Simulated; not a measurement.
# Br in [Ar] 3d10 4s2 4p5: an all-electron calculation

Wanted: eigenvalues, radial structure and energy terms of neutral bromine.

Program: a radial shooting solver on a logarithmic mesh, Libxc functionals. Level of theory: scalar-relativistic Kohn-Sham, r2SCAN, spin-polarised, spherical densities, finite nucleus; open shells are filled with parallel spins first. These are calculated values, not measurements, unless marked.

## 1. The atom as given

| Property | Result |
| --- | --- |
| element | bromine (Z = 35) |
| charge | 0 |
| electrons | 35 |
| configuration | [Ar] 3d10 4s2 4p5 |
| nuclear rms radius | 4.1629 fm |

Outer shells as boxes (Hund's rule):

Br
```
[Ar] core
3d [↑↓][↑↓][↑↓][↑↓][↑↓]
4s [↑↓]
4p [↑↓][↑↓][↑ ]
```

## 2. Self-consistent calculation

Settings of this run:

```text
Z 35
configuration [Ar] 3d10 4s2 4p5
relativity scalar-relativistic
functional r2scan,r2scan
spin polarised
nucleus finite rms 4.1629 fm
c 137.035999084
```

**Question.** What will this run give?

**Answer**, as computed:

| quantity | value |
| --- | --- |
| total energy | -2606.84520 hartree |
| exchange-correlation share of it | 3.55 % |
| −T/E | 1.0217 |
| highest occupied level | 4p down, -7.667 eV |
| most extended occupied level | 4p down, <r> = 2.11 bohr |
| radius at density 0.001 e/bohr³ | 4.13 bohr |
| maxima of the radial density | 3 |
| ionisation energy, NIST | 11.814 (exp.) eV |

What this shows: The radial density shows 3 maxima for 4 occupied principal shells; where shells overlap, one shows as a shoulder or not at all. −T/E is 1.022: with relativity the kinetic term as defined here no longer equals −E. The top level binds by 7.667 eV, 65 % of the NIST ionisation energy of 11.814 eV; the potential of a semilocal functional falls off too fast, so its top eigenvalue is too shallow. Open shells are spherical and high-spin; term and fine-structure splittings are not resolved.

**Sources of the measured values.**

NIST reports: ionisation energy of Br 11.8138 eV.

Run time: the run behind this took 0.15 s on one thread (processor not recorded).
